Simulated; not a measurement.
# CsLaO3 (Pm-3m): scan of the energy under strain

Aim: a scan of the energy under strain, for CsLaO3 (Pm-3m), run from a script.

All numbers are computed with an electronic-structure code, driven from Python. Level of theory: DFT PBEsol, plane waves, PAW.

**1. Starting point**

It takes space group Pm-3m (No. 221, cubic). Conventional cell: a = 4.765 Å, b = 4.765 Å, c = 4.765 Å, α = 90.00°, β = 90.00°, γ = 90.00°. Cs (site symmetry m-3m) is surrounded by 12 O at 3.37 Å. La (site symmetry m-3m) has 6 O at 2.38 Å in its first shell of neighbours. Around O (site symmetry 4/mmm) lie 2 La at 2.38 Å and 4 Cs at 3.37 Å.

The script holds or builds the structure itself.

**2. Script**

Input file cslao3_strain.py:

```python
# -*- coding: utf-8 -*-
"""Energy of CsLaO3 under tetragonal strain, ions carried with the cell."""

import warnings

import dft as az
import numpy as np

FUNCTIONAL = "pbesol"
CUTOFF_EV = 520
MESH = (7, 7, 7)

VECTORS = np.array([
    [4.765355, 0.0, 0.0],
    [0.0, 4.765355, 0.0],
    [0.0, 0.0, 4.765355],
])
SITES = [
    ("Cs", [0.0, 0.0, 0.0]),
    ("La", [0.5, 0.5, 0.5]),
    ("O", [0.5, 0.5, 0.0]),
    ("O", [0.5, 0.0, 0.5]),
    ("O", [0.0, 0.5, 0.5]),
]


def on_lattice(cell):
    crystal = az.Crystal(lattice=az.Lattice.of(cell))
    for symbol, position in SITES:
        crystal = crystal.atom(symbol, position)
    return crystal

warnings.simplefilter("ignore", az.DeckWarning)

# clamped ions: the fractional positions stay as typed
values = np.linspace(-0.02, 0.02, 7)
energies = []
for d in values:
    strain = np.diag([d, d, (1 + d) ** -2 - 1])
    cell = VECTORS @ (np.eye(3) + strain)
    setup = (
        on_lattice(cell).calculation()
        .functional(FUNCTIONAL)
        .pseudopotentials("paw")
        .occupations(az.OccupationsMethod.FERMI_DIRAC)
        .basis(CUTOFF_EV)
        .kpoints(*MESH)
        .stress()
    )
    report = setup.run(threads=1).report
    energies.append(report["free_energy_ev"] / len(SITES))
    s = report["stress_gpa"]
    print(f"d = {d:+.4f}  stress xx yy zz xy (GPa, compression positive): {s[0][0]:8.3f} {s[1][1]:8.3f} {s[2][2]:8.3f} {s[0][1]:8.3f}")
energies = np.array(energies)

for value, e in zip(values, energies):
    print(f"strain {value:7.3f}   E - Emin = {1000 * (e - energies.min()):9.3f} meV/atom")
np.savetxt("strain.csv", np.column_stack([values, energies]), fmt="%.6f", delimiter=",", header="strain,energy_eV_per_atom")
curvature = 2 * np.polyfit(values, energies, 3)[1]
volume = abs(np.linalg.det(VECTORS)) / len(SITES)
print(f"d2E/dd2 over the volume: {curvature / volume * 160.21766:.1f} GPa")
```

**3. What the engine is handed**

The engine receives this input (first run):

```yaml
crystal:
  lattice:
    - [4.670047899999999, 0.0, 0.0]
    - [0.0, 4.670047899999999, 0.0]
    - [0.0, 0.0, 4.961844023323615]
  atoms:
    - { symbol: Cs, position: [0.0, 0.0, 0.0] }
    - { symbol: La, position: [0.5, 0.5, 0.5] }
    - { symbol: O, position: [0.5, 0.5, 0.0] }
    - { symbol: O, position: [0.5, 0.0, 0.5] }
    - { symbol: O, position: [0.0, 0.5, 0.5] }
basis:
  ecutwfc: 520.0
kpoints:
  mp_grid:
    grid: [7, 7, 7]
hamiltonian:
  xc: pbesol
  pseudopotentials:
    kind: paw
scf:
  occupations:
    method: fermi_dirac
output:
  stress: true
```

**4. The run**

Started as:

```bash
$ python cslao3_strain.py
```

Output:

```text
d = -0.0200  stress xx yy zz xy (GPa, compression positive):   -3.839   -3.839   -6.104    0.000
d = -0.0133  stress xx yy zz xy (GPa, compression positive):   -4.142   -4.142   -5.730    0.000
d = -0.0067  stress xx yy zz xy (GPa, compression positive):   -4.442   -4.442   -5.278    0.000
d = +0.0000  stress xx yy zz xy (GPa, compression positive):   -4.738   -4.738   -4.738   -0.000
d = +0.0067  stress xx yy zz xy (GPa, compression positive):   -5.029   -5.029   -4.101    0.000
d = +0.0133  stress xx yy zz xy (GPa, compression positive):   -5.316   -5.316   -3.366    0.000
d = +0.0200  stress xx yy zz xy (GPa, compression positive):   -5.599   -5.599   -2.529    0.000
strain  -0.020   E - Emin =     6.529 meV/atom
strain  -0.013   E - Emin =     2.988 meV/atom
strain  -0.007   E - Emin =     0.770 meV/atom
strain   0.000   E - Emin =     0.000 meV/atom
strain   0.007   E - Emin =     0.818 meV/atom
strain   0.013   E - Emin =     3.370 meV/atom
strain   0.020   E - Emin =     7.798 meV/atom
d2E/dd2 over the volume: 265.2 GPa
```

Wall time 74 s (1 thread of Arm Neoverse V1, shared host); peak memory 0.53 GiB.

strain.csv, as written:

```csv
# strain,energy_eV_per_atom
-0.020000,-2686.142962
-0.013333,-2686.146503
-0.006667,-2686.148720
0.000000,-2686.149491
0.006667,-2686.148672
0.013333,-2686.146121
0.020000,-2686.141692
```

**5. Inputs of later runs**

The engine's inputs for some of the other runs:

Run 2, against run 1:

```diff
@@ -3,3 +3,3 @@
-    - [4.670047899999999, 0.0, 0.0]
-    - [0.0, 4.670047899999999, 0.0]
-    - [0.0, 0.0, 4.961844023323615]
+    - [4.701816933333333, 0.0, 0.0]
+    - [0.0, 4.701816933333333, 0.0]
+    - [0.0, 0.0, 4.895018603907961]
```

Run 5, against run 1:

```diff
@@ -3,3 +3,3 @@
-    - [4.670047899999999, 0.0, 0.0]
-    - [0.0, 4.670047899999999, 0.0]
-    - [0.0, 0.0, 4.961844023323615]
+    - [4.797124033333333, 0.0, 0.0]
+    - [0.0, 4.797124033333333, 0.0]
+    - [0.0, 0.0, 4.7024467128634715]
```

Run 7, against run 1:

```diff
@@ -3,3 +3,3 @@
-    - [4.670047899999999, 0.0, 0.0]
-    - [0.0, 4.670047899999999, 0.0]
-    - [0.0, 0.0, 4.961844023323615]
+    - [4.8606621, 0.0, 0.0]
+    - [0.0, 4.8606621, 0.0]
+    - [0.0, 0.0, 4.580310457516339]
```

**6. The engine's runs**

One row for each of the 7 runs:

```csv
run,strain,energy from run 4 (meV/atom),pressure (GPa),SCF cycles,CPU time (s)
1,-0.020,6.53,-4.59,8,11
2,-0.013,2.99,-4.67,8,11
3,-0.007,0.77,-4.72,8,10
4,0.000,0.00,-4.74,7,4.8
5,0.007,0.82,-4.72,8,11
6,0.013,3.37,-4.67,9,12
7,0.020,7.80,-4.58,9,11
```

Energies are free energies F = E - TS of the smeared occupations. 

**7. Outcome**

| quantity | value |
| --- | --- |
| curvature under the strain | 265.2 GPa |
| runs compared | 7 |
| range of energy | 7.80 meV/atom |
| lowest point, strain | 0.000 |

In words: Against the unstrained cell the energy per atom changes by +6.53 meV at one end of the scan and +7.80 meV at the other, and its second derivative over the volume is 265.2 GPa. Reading the output:
- The curvature belongs to this strain pattern and to the cell's stress; it equals a single elastic constant only for simple patterns.
- In a metal a curvature from energy changes of a few meV or less hangs on mesh and smearing, in size and even in sign.
- The structure comes from a database of computed cells and needn't be a stable or known phase.
- The ions keep their fractional positions (clamped ions).
